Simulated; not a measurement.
# YbMn2Sb2 (P-3m1): equation of state, part 2 of 4

How stiff is YbMn2Sb2 (P-3m1)? Energies and pressures are computed at volumes on both sides of the relaxed cell and fitted.

DFT PBE+U (U_eff = 6 eV on Yb 4f), scalar-relativistic, plane waves, PAW. The steps go on from the part before.

### Step 3. Scaling the volume by 1.020

Input file input.yaml:

```yaml
crystal:
  lattice:
    - [4.402497472, 0.0, 0.0]
    - [-2.201248736, 3.8126746509, 0.0]
    - [0.0, 0.0, 7.7760163759]
  atoms:
    - { symbol: Yb, position: [0.0, 0.0, 0.0] }
    - { symbol: Mn, position: [0.3333333333, 0.6666666667, 0.6120253512], spin: 4.12 }
    - { symbol: Mn, position: [0.6666666667, 0.3333333333, 0.3879746488], spin: 4.12 }
    - { symbol: Sb, position: [0.3333333333, 0.6666666667, 0.2579483361] }
    - { symbol: Sb, position: [0.6666666667, 0.3333333333, 0.7420516639] }
basis:
  ecutwfc: 300
  ecutrho_ratio: 4
kpoints:
  mp_grid: { grid: [4, 4, 2] }
hamiltonian:
  xc: pbe
  hubbard:
    sites:
      - { species: Yb, l: f, u_eff: 6.0, starting_ns: start.occupation_matrices }
    ns_hold: { iters: 6 }
scf:
  occupations: { method: gaussian, width: 0.05 }
  lower_state_search: "off"
output:
  forces: true
  stress: true
  eigenvalues: true
  populations: true
magnetization:
  spin_polarized: true
relax:
  f_tol: 0.01
  max_steps: 40
  cell: { stress_tol: 0.1, fix: [volume] }
```


Run with:

```sh
$ dft run input.yaml --threads 2 --pin off --max-ram 5120MiB --backend cpu --events-out ev --progress --plain --runs-dir out
```

Standard output:

```text
Warning: basis.ecutwfc = 300 eV is below the records' recommended 420 eV, and the density's cutoff is lower with it unless basis.ecutrho_ratio is high enough to keep the records' density cutoff: compare with a run at a higher cutoff
Warning: basis.ecutrho_ratio = 4 (ecutrho = 1200 eV) is below the records' recommended 1680 eV
Warning: RAYON_NUM_THREADS=2 ignored (pool sized by the plan → 2); use --threads N
Yb: projections on atomic orbitals take those of the free atom [Kr 4d10] 4f14 5s2 5p6 5d0 6s2, of charge +0.00 (hamiltonian.pseudopotentials.projection_atoms); the dataset's partial waves leave at most 1.5e-4 of an orbital's norm unspanned inside its sphere
Mn: projections on atomic orbitals take those of the free atom [Ne] 3s2 3p6 3d5 4s2, of charge +0.00 (hamiltonian.pseudopotentials.projection_atoms); the dataset's partial waves leave at most 9.0e-7 of an orbital's norm unspanned inside its sphere
Sb: projections on atomic orbitals take those of the free atom [Kr] 4d10 5s2 5p3, of charge +0.00 (hamiltonian.pseudopotentials.projection_atoms); the dataset's partial waves leave at most 3.6e-6 of an orbital's norm unspanned inside its sphere
hamiltonian.hubbard.sites[].starting_ns: atoms 0 take their starting occupation matrices from start.occupation_matrices, whose run converged (SHA-256 )
Engine: dft, aarch64-unknown-linux-gnu
Pseudopotentials: kind: paw
Pseudopotential: Yb, paw, valence charge 24, recommended cutoff 420 eV (normal), Yb.paw
Pseudopotential: Mn, paw, valence charge 15, recommended cutoff 420 eV (normal), Mn.paw
Pseudopotential: Sb, paw, valence charge 15, recommended cutoff 420 eV (normal), Sb.paw
Functional definition: PBE
  parameter kappa = 0.804
  parameter beta = 0.06672455060314922
  exchange = pbe_x(kappa = kappa, mu = beta*pi^2/3)
  correlation = pbe_c(beta = beta)
Crystal: 5 atoms, lattice volume = 130.523 Å³
Basis set: ecut = 300 eV, 1569 PW (Γ), exchange–correlation on 50×50×90 points (8 copies of the dense FFT grid, shifted against one another)
Bands: 56, of which v1, the nominal top of the filled ones, is band 42 counted from 1 (41 counted from 0)
Symmetry: 12 space group operations
Space group: P-3m1 (ITA 164), of the structure as read, at distance tolerance 5.1e-5 Å
Magnetic group: BNS 164.85 (UNI 1315), of the structure as read, at distance tolerance 5.1e-5 Å
k-points: 8 of 32
Non-local potential: Yb, projectors of the file, l = 0: 3, l = 1: 2, l = 2: 2, l = 3: 3
Non-local potential: Mn, projectors of the file, l = 0: 3, l = 1: 2, l = 2: 3, l = 3: 1
Non-local potential: Sb, projectors of the file, l = 0: 2, l = 1: 2, l = 2: 2, l = 3: 2
PAW form: soft (Blöchl's): semilocal exchange-correlation on the pseudo side does not see the compensation charge
PAW one-centre angular grid: Yb, 590 points (default); XC on 64 Gauss nodes
PAW one-centre angular grid: Mn, 590 points (default); XC on 64 Gauss nodes
PAW one-centre angular grid: Sb, 590 points (default); XC on 64 Gauss nodes
Initial density: superposition of atomic densities (chi_scale 0.1, normalization cell)
Starting moments: Σ|m| = 8.24 μB on 2 of 5 sites
Initial wavefunctions: pseudopotential atomic-orbital guess
Functional: x = pbe(κ = 0.804, μ = 0.2195149727645171), c = pbe(β = 0.06672455060314922)
SCF iter   1: F=—  HF=-34561.625382 eV  |F-HF|=—  |Δ(HF+E_count)|=         —  Δρ=4.60e-2 (↑1.95e-2 ↓4.60e-2)  dr2=6.45e0  dr2_m=4.21e-1  M=7.382 μB ∫|m|=7.672 μB  β_m=0.30  ethr=3.10e-3  ⟨swp⟩=6.1  Hψ=3284  notcnv=0
preconditioner: auto → Resta (q_TF=auto, 2.535 Å⁻¹)  ε∞=10.6  [insulator: Δε(μ)=0.056 eV  Ē_g=6.645 eV  σ=0.050 eV  W_gap=0.54  n_scr=36 (ndim 8)  ℏωp=20.6 eV  f_vac=0.005  D(μ)=9.61/eV (n_scr^D=110)  ε∞_Penn≈10.6]
spin=Collinear: Resta preconditioning applied to the charge; magnetization (m = ρ↑ − ρ↓) channel mixes plain (no charge-response kernel on spin).
SCF iter   2: F=—  HF=-34561.359835 eV  |F-HF|=—  |Δ(HF+E_count)|=   2.66e-1  Δρ=1.39e-2 (↑1.39e-2 ↓1.26e-2)  dr2=4.63e-1  dr2_m=1.16e-1  M=7.945 μB ∫|m|=8.195 μB  β_m=1.00  ethr=3.10e-3  ⟨swp⟩=2.1  Hψ=1403  notcnv=0  defer=96
preconditioner: auto → Kerker (q_TF=auto, 2.535 Å⁻¹)  [metal: Δε(μ)=0.010 eV  Ē_g=6.344 eV  σ=0.050 eV  W_gap=0.11  n_scr=36 (ndim 8)  ℏωp=20.6 eV  f_vac=0.005  D(μ)=10.15/eV (n_scr^D=134)]
spin=Collinear: Kerker preconditioning applied to the charge; magnetization (m = ρ↑ − ρ↓) channel mixes plain (no charge-response kernel on spin).
SCF iter   3: F=—  HF=-34561.643164 eV  |F-HF|=—  |Δ(HF+E_count)|=   2.83e-1  Δρ=6.97e-3 (↑6.85e-3 ↓6.97e-3)  dr2=3.20e-1  dr2_m=3.57e-3  M=7.970 μB ∫|m|=8.327 μB  β_m=1.00  ethr=5.51e-4  ⟨swp⟩=2.4  Hψ=1486  notcnv=0  defer=89
SCF iter   4: F=—  HF=-34561.605009 eV  |F-HF|=—  |Δ(HF+E_count)|=   3.82e-2  Δρ=5.17e-3 (↑5.17e-3 ↓2.27e-3)  dr2=4.52e-2  dr2_m=8.41e-3  M=8.070 μB ∫|m|=8.433 μB  β_m=0.30  ethr=3.81e-4  ⟨swp⟩=2.2  Hψ=1397  notcnv=0  defer=89
Mixer restart at iter 4: flushing history
spin-set hold released at iteration 4 (site moments contracting): the magnetisation degrees of freedom join the quasi-Newton model from the next iteration; the mixer history was flushed
SCF iter   5: F=—  HF=-34561.611603 eV  |F-HF|=—  |Δ(HF+E_count)|=   6.59e-3  Δρ=3.27e-3 (↑2.36e-3 ↓3.27e-3)  dr2=3.33e-2  dr2_m=5.73e-3  M=8.129 μB ∫|m|=8.480 μB  β_m=0.58  ethr=5.38e-5  ⟨swp⟩=2.0  Hψ=1138  notcnv=0  defer=89
SCF iter   6: F=—  HF=-34561.627019 eV  |F-HF|=—  |Δ(HF+E_count)|=   1.54e-2  Δρ=2.10e-3 (↑2.10e-3 ↓2.05e-3)  dr2=2.27e-2  dr2_m=5.97e-5  M=8.082 μB ∫|m|=8.449 μB  β_m=0.61  ethr=3.96e-5  ⟨swp⟩=2.2  Hψ=1337  notcnv=0  defer=89
SCF iter   7: F=—  HF=-34561.626497 eV  |F-HF|=—  |Δ(HF+E_count)|=   5.23e-4  Δρ=5.80e-4 (↑4.40e-4 ↓5.80e-4)  dr2=2.29e-3  dr2_m=7.57e-5  M=8.123 μB ∫|m|=8.483 μB  β_m=0.61  ethr=2.70e-5  ⟨swp⟩=2.1  Hψ=1304  notcnv=0  defer=88
Mixer restart at iter 7: flushing history
SCF iter   8: F=—  HF=-34561.627013 eV  |F-HF|=—  |Δ(HF+E_count)|=         —  Δρ=4.86e-4 (↑4.47e-4 ↓4.86e-4)  dr2=1.39e-3  dr2_m=1.35e-5  M=8.121 μB ∫|m|=8.482 μB  β_m=0.61  ethr=2.73e-6  ⟨swp⟩=2.0  Hψ=1181  notcnv=0  defer=88
SCF iter   9: F=—  HF=-34561.627441 eV  |F-HF|=—  |Δ(HF+E_count)|=   4.27e-4  Δρ=6.38e-4 (↑6.12e-4 ↓6.38e-4)  dr2=1.86e-3  dr2_m=9.96e-6  M=8.131 μB ∫|m|=8.490 μB  β_m=0.45  ethr=1.66e-6  ⟨swp⟩=2.1  Hψ=1491  notcnv=0  defer=88
SCF iter  10: F=—  HF=-34561.626687 eV  |F-HF|=—  |Δ(HF+E_count)|=   7.53e-4  Δρ=1.77e-4 (↑1.61e-4 ↓1.77e-4)  dr2=3.39e-4  dr2_m=2.15e-6  M=8.126 μB ∫|m|=8.486 μB  β_m=0.73  ethr=1.66e-6  ⟨swp⟩=2.1  Hψ=1527  notcnv=0  defer=86
SCF iter  11: F=—  HF=-34561.626793 eV  |F-HF|=—  |Δ(HF+E_count)|=   1.06e-4  Δρ=2.33e-4 (↑9.91e-5 ↓2.33e-4)  dr2=1.97e-4  dr2_m=8.23e-6  M=8.135 μB ∫|m|=8.493 μB  β_m=0.62  ethr=4.04e-7  ⟨swp⟩=2.0  Hψ=1137  notcnv=0  defer=86
SCF iter  12: F=—  HF=-34561.626785 eV  |F-HF|=—  |Δ(HF+E_count)|=   8.55e-6  Δρ=5.27e-5 (↑5.27e-5 ↓4.31e-5)  dr2=1.76e-5  dr2_m=1.82e-6  M=8.132 μB ∫|m|=8.491 μB  β_m=0.77  ethr=2.34e-7  ⟨swp⟩=2.0  Hψ=968  notcnv=0  defer=86
SCF iter  13: F=—  HF=-34561.626788 eV  |F-HF|=—  |Δ(HF+E_count)|=   3.55e-6  Δρ=2.00e-5 (↑1.68e-5 ↓2.00e-5)  dr2=4.67e-6  dr2_m=2.96e-8  M=8.133 μB ∫|m|=8.491 μB  β_m=0.88  ethr=2.10e-8  ⟨swp⟩=2.0  Hψ=1447  notcnv=0  defer=86
SCF iter  14: F=—  HF=-34561.626788 eV  |F-HF|=—  |Δ(HF+E_count)|=   7.99e-8  Δρ=6.81e-6 (↑6.81e-6 ↓5.87e-6)  dr2=8.08e-7  dr2_m=2.46e-9  M=8.133 μB ∫|m|=8.491 μB  β_m=0.94  ethr=5.56e-9  ⟨swp⟩=1.8  Hψ=938  notcnv=0  defer=86
SCF iter  15: F=—  HF=-34561.626788 eV  |F-HF|=—  |Δ(HF+E_count)|=   4.27e-8  Δρ=7.48e-6 (↑7.48e-6 ↓4.49e-6)  dr2=3.40e-7  dr2_m=1.18e-8  M=8.133 μB ∫|m|=8.491 μB  β_m=0.97  ethr=9.62e-10  ⟨swp⟩=2.0  Hψ=1411  notcnv=0  defer=86
SCF iter  16: F=-34561.626788 eV  HF=-34561.626788 eV  |F-HF|=3.19e-8  |Δ(HF+E_count)|=   9.15e-9  Δρ=5.00e-6 (↑2.31e-6 ↓5.00e-6)  dr2=3.26e-8  dr2_m=1.27e-8  M=8.132 μB ∫|m|=8.491 μB  ethr=1.19e-10  ⟨swp⟩=8.8  Hψ=3789  notcnv=0
SCF 1 converged in 16 iterations: F = -34561.626788 eV  dr2 = 3.26e-8
relax step   1: F+E_penalty+E_count = -34561.62678821 eV  Δ(F+E_penalty+E_count) = +0.000e0 eV  max|allowed force component| = 1.753e-2 eV/Å  Δτ_max = 0.0000 Å  P = -0.831 GPa  Ω = 130.523 Å³  fix = [volume]  reactions: volume -0.831 GPa  (16 SCF iters, dr2 threshold 1.00e-7 eV, accepted)
[... from here on, the SCF cycles and remarks between the steps are left out ...]
relax step   2: F+E_penalty+E_count = -34561.62687060 eV  Δ(F+E_penalty+E_count) = -8.239e-5 eV  max|allowed force component| = 1.575e-2 eV/Å  Δτ_max = 0.0051 Å  P = -0.777 GPa  Ω = 130.523 Å³  fix = [volume]  reactions: volume -0.777 GPa  (9 SCF iters, dr2 threshold 4.55e-8 eV, accepted)
relax step   3: F+E_penalty+E_count = -34561.62696572 eV  Δ(F+E_penalty+E_count) = -9.512e-5 eV  max|allowed force component| = 3.418e-3 eV/Å  Δτ_max = 0.0014 Å  P = -0.792 GPa  Ω = 130.523 Å³  energy of the carried Pulay correction = +1.812e-15 eV  fix = [volume]  reactions: volume -0.792 GPa  (7 SCF iters, dr2 threshold 4.34e-8 eV, accepted)
relax step   4: F+E_penalty+E_count = -34561.62699688 eV  Δ(F+E_penalty+E_count) = -3.117e-5 eV  max|allowed force component| = 4.722e-3 eV/Å  Δτ_max = 0.0000 Å  P = -0.789 GPa  Ω = 130.523 Å³  fix = [volume]  reactions: volume -0.789 GPa  stress off target by 1.74e-1 GPa on what of the cell is left free  SCF on the basis re-selected at this cell (its energy is not comparable with the rows above)  (11 SCF iters)
relax step   5: F+E_penalty+E_count = -34561.62715292 eV  Δ(F+E_penalty+E_count) = -1.560e-4 eV  max|allowed force component| = 1.654e-2 eV/Å  Δτ_max = 0.0040 Å  P = -0.690 GPa  Ω = 130.523 Å³  energy of the carried Pulay correction = -1.441e-4 eV  fix = [volume]  reactions: volume -0.690 GPa  (10 SCF iters, dr2 threshold 7.59e-8 eV, accepted)
relax step   6: F+E_penalty+E_count = -34561.62718435 eV  Δ(F+E_penalty+E_count) = -3.143e-5 eV  max|allowed force component| = 1.013e-2 eV/Å  Δτ_max = 0.0026 Å  P = -0.651 GPa  Ω = 130.523 Å³  energy of the carried Pulay correction = -1.694e-4 eV  fix = [volume]  reactions: volume -0.651 GPa  (9 SCF iters, dr2 threshold 1.71e-8 eV, accepted)
relax step   7: F+E_penalty+E_count = -34561.62720176 eV  Δ(F+E_penalty+E_count) = -1.741e-5 eV  max|allowed force component| = 1.525e-3 eV/Å  Δτ_max = 0.0030 Å  P = -0.609 GPa  Ω = 130.523 Å³  energy of the carried Pulay correction = -1.799e-4 eV  fix = [volume]  reactions: volume -0.609 GPa  (9 SCF iters, dr2 threshold 6.42e-9 eV, accepted)
relax step   8: F+E_penalty+E_count = -34561.62312033 eV  Δ(F+E_penalty+E_count) = +4.081e-3 eV  max|allowed force component| = 6.155e-4 eV/Å  Δτ_max = 0.0000 Å  P = -0.610 GPa  Ω = 130.523 Å³  fix = [volume]  reactions: volume -0.610 GPa  stress off target by 1.66e-1 GPa on what of the cell is left free  SCF on the basis re-selected at this cell (its energy is not comparable with the rows above)  (11 SCF iters)
relax step   9: F+E_penalty+E_count = -34561.62327432 eV  Δ(F+E_penalty+E_count) = -1.540e-4 eV  max|allowed force component| = 1.514e-3 eV/Å  Δτ_max = 0.0034 Å  P = -0.571 GPa  Ω = 130.523 Å³  energy of the carried Pulay correction = -1.112e-5 eV  fix = [volume]  reactions: volume -0.571 GPa  (9 SCF iters, dr2 threshold 6.93e-8 eV, accepted)
relax step  10: F+E_penalty+E_count = -34561.62221511 eV  Δ(F+E_penalty+E_count) = +1.059e-3 eV  max|allowed force component| = 9.145e-4 eV/Å  Δτ_max = 0.0000 Å  P = -0.568 GPa  Ω = 130.523 Å³  fix = [volume]  reactions: volume -0.568 GPa  stress off target by 9.89e-2 GPa on what of the cell is left free  SCF on the basis re-selected at this cell (its energy is not comparable with the rows above)  (10 SCF iters)
basis re-selected at this cell: Δ(F+E_penalty+E_count) = +1.059e-3 eV, ΔP = +0.003 GPa vs the last step (what re-selecting the basis moved, of the pressure what is left beyond the Pulay correction that the steps carried, after the strain that the cell walked since its last selection, with what the two solves' SCF thresholds leave and, on support functions, any second-order correction that the steps lacked; it is no measure of the basis error at this ecutwfc). This SCF's stress stands 9.89e-2 GPa from its target on what of the cell is left free (relax.cell.stress_tol is 1.00e-1 GPa) and its largest allowed force component is 9.14e-4 eV/Å (relax.f_tol is 1.00e-2 eV/Å): within both
SCF converged after 10 iterations
Magnetization: 8.3019 μB (46.1510 up, 37.8490 down)
Absolute magnetization: 8.6264 μB (∫|ρ↑−ρ↓|, with the PAW one-centre terms)
Spin contamination: 0.2395 ħ² per cell (⟨S²⟩ above its minimum at these occupations)
Per-site moments (μB) at R_I (Å): [(0.042942825939901556, 1.33337843238705), (3.8603505089340744, 1.1289244237164484), (3.8603505089340757, 1.1289244237164486), (-0.045663141169839196, 1.1289244237164486), (-0.04566314116983896, 1.1289244237164484)]
Free energy (F): -34561.622215 eV
Harris-Foulkes:  -34561.622215 eV  (|F-HF|=2.18e-11)
Internal energy: -34561.611033 eV  (E = F + TS)
E sigma→0 (E₀):  -34561.616624 eV
Entropy (-TS):   -0.011182 eV (-2.236 meV/atom)
Fermi energy:    10.564014 eV
--- Per-component energies (eV) ---
  E_band       = -945.388029
  E_kinetic    = 1370.528840
  E_local      = -14258.768875  (includes V_loc(G=0)·N_el)
  E_nonlocal   = 1798.436348
  E_hartree    = 6193.871568
  E_xc         = -661.282635
  E_vxc        = -678.659346  (∫ρ·V_xc dr)
  E_hubbard    = 0.111286  (on-site DFT+U / exact-exchange correction)
  E_vhub       = -41.665755  (the Hubbard potential's part of the band-sum identity)
  E_paw        = -19135.230339  (= ΣΔE_a)
  E_vpaw       = -1523.002685  (= ΣTr[D̂ρ^β])
  E_aug_tail   = -0.000022  (compensation charges beyond the density's cutoff)
  E_ewald      = -9869.277205
  E_smearing   = -0.011182  (= −TS)
  E_closure    = -0.000000  (closes the sum)
  Σ components = -34561.622215   (vs F -34561.622215, Δ=0.00e0)
--- Specified on-site occupations, and those of the state reported ---
  electrons in the specified blocks: 13.9618 specified, 13.9628 found
  site 0 (l=f) ↑: largest change of an orbital's occupation 0.0003; electrons 6.9807 specified, 6.9809 found; spectral distance 0.0004
  site 0 (l=f) ↓: largest change of an orbital's occupation 0.0001; electrons 6.9812 specified, 6.9819 found; spectral distance 0.0003
--- Forces (eV/Å), atoms counted from 1 ---
  atom   1  Yb     0.00000000    -0.00000000     0.00000000
  atom   2  Mn    -0.00000000     0.00000000     0.00086192
  atom   3  Mn     0.00000000    -0.00000000    -0.00086192
  atom   4  Sb     0.00000000     0.00000000     0.00091449
  atom   5  Sb     0.00000000    -0.00000000    -0.00091449
  max |Σ_I F_I| component: 1.08e-19 eV/Å
--- Stress (GPa, compression-positive) ---
       -0.518456       0.000000      -0.000000
       -0.000000      -0.518456      -0.000000
       -0.000000      -0.000000      -0.666807
  P = ⅓ Tr σ = -0.5679 GPa (-5.679 kbar)
--- Band table (eV; the first three rows and the last of 16) ---
  k-point 0 ↑: bands = ["-70.9151", "-70.9112", "-40.0614", "-39.6839", "-39.6839", "-39.6696", "-39.6696", "-39.6112", "-39.5977", "-18.0422", "-18.0422", "-18.0403", "-18.0403", "-18.0294", "-18.0289", "-18.0130", "-18.0130", "-18.0116", "-18.0116", "-12.6136", "-12.5862", "-12.5862", "0.0343", "1.0721", "5.5488", "6.9006", "6.9022", "6.9022", "7.0205", "7.0205", "7.7486", "7.7486", "8.1060", "8.1940", "8.1940", "8.4209", "8.4931", "8.4931", "8.5005", "8.5260", "8.5262", "8.5262", "10.4712", "10.4712", "11.4424", "11.9383", "11.9861", "11.9861", "12.9429", "13.1230", "13.5148", "13.5148", "14.2652", "14.2652", "15.5095", "15.5095"]
[... 3 lines left out ...]
Occupation matrices written to <dir>
--- Relaxed structure (7 steps of the walk, 7 accepted, 3 SCFs on fresh bases) ---
  F+E_penalty+E_count = -34561.62221511 eV   max|allowed force component| = 9.145e-4 eV/Å   (the final SCF, on the basis selected at the relaxed cell)
  cell:  # Å, volume = 130.5227 Å³
    - [4.415465016692536, 1.7829519870192728e-33, -7.80041494320932e-34]
    - [-2.207732508346268, 3.823904873977217, -4.1438237819951287e-19]
    - [-1.3777669316695346e-33, -8.451400798189859e-19, 7.730409505700312]
  atoms:
    - { symbol: Yb, position: [-1.2707698517411938e-35, -1.3549296264313943e-36, 3.9040119467444547e-20] }
    - { symbol: Mn, position: [0.33333333333333326, 0.6666666666666665, 0.6141183550617952] }
    - { symbol: Mn, position: [0.6666666666666665, 0.33333333333333326, 0.38588164493820487] }
    - { symbol: Sb, position: [0.33333333333333326, 0.6666666666666665, 0.25709132682406854] }
    - { symbol: Sb, position: [0.6666666666666665, 0.33333333333333326, 0.7429086731759313] }
--- Löwdin populations: 5 sites ---
  site symbol       q [e]    m [muB]
     0     Yb     24.1241     0.1505
     1     Mn     14.2139     4.0971
     2     Mn     14.2139     4.0971
     3     Sb     15.5294    -0.0448
     4     Sb     15.5294    -0.0448
  spilling = 0.004634 (of n_electrons = 84.000000)
```

Wall time 34 s (2 threads of Arm Neoverse V1, shared host); peak memory 0.47 GiB.

Relaxation path:

| step | energy from step 1 (meV/atom) | largest force component (eV/Å) | pressure (GPa) | volume (Å³/atom) |
| --- | --- | --- | --- | --- |
| 1 | 0.0 | 0.018 | -0.83 | 26.105 |
| 2 | 0.0 | 0.016 | -0.78 | 26.105 |
| 3 | 0.0 | 0.003 | -0.79 | 26.105 |
| 4 | 0.0 | 0.005 | -0.79 | 26.105 |
| 5 | -0.1 | 0.017 | -0.69 | 26.105 |
| 6 | -0.1 | 0.010 | -0.65 | 26.105 |
| 7 | -0.1 | 0.002 | -0.61 | 26.105 |
| 8 | 0.7 | 0.001 | -0.61 | 26.105 |
| 9 | 0.7 | 0.002 | -0.57 | 26.105 |
| 10 | 0.9 | 0.001 | -0.57 | 26.105 |

Step 1 is the start. Steps 4, 8 repeat a cell on a basis chosen anew, so the energy can jump there without a move. Step 10 repeats the geometry before it on a plane-wave basis chosen anew for the final cell, which shifts the energy by +0.2 meV/atom.

Result: volume 26.105 Å³/atom, pressure -0.57 GPa, a metal on this mesh, moments in the atoms' spheres Mn 3.86 μB.

[end of part 2 of 4]
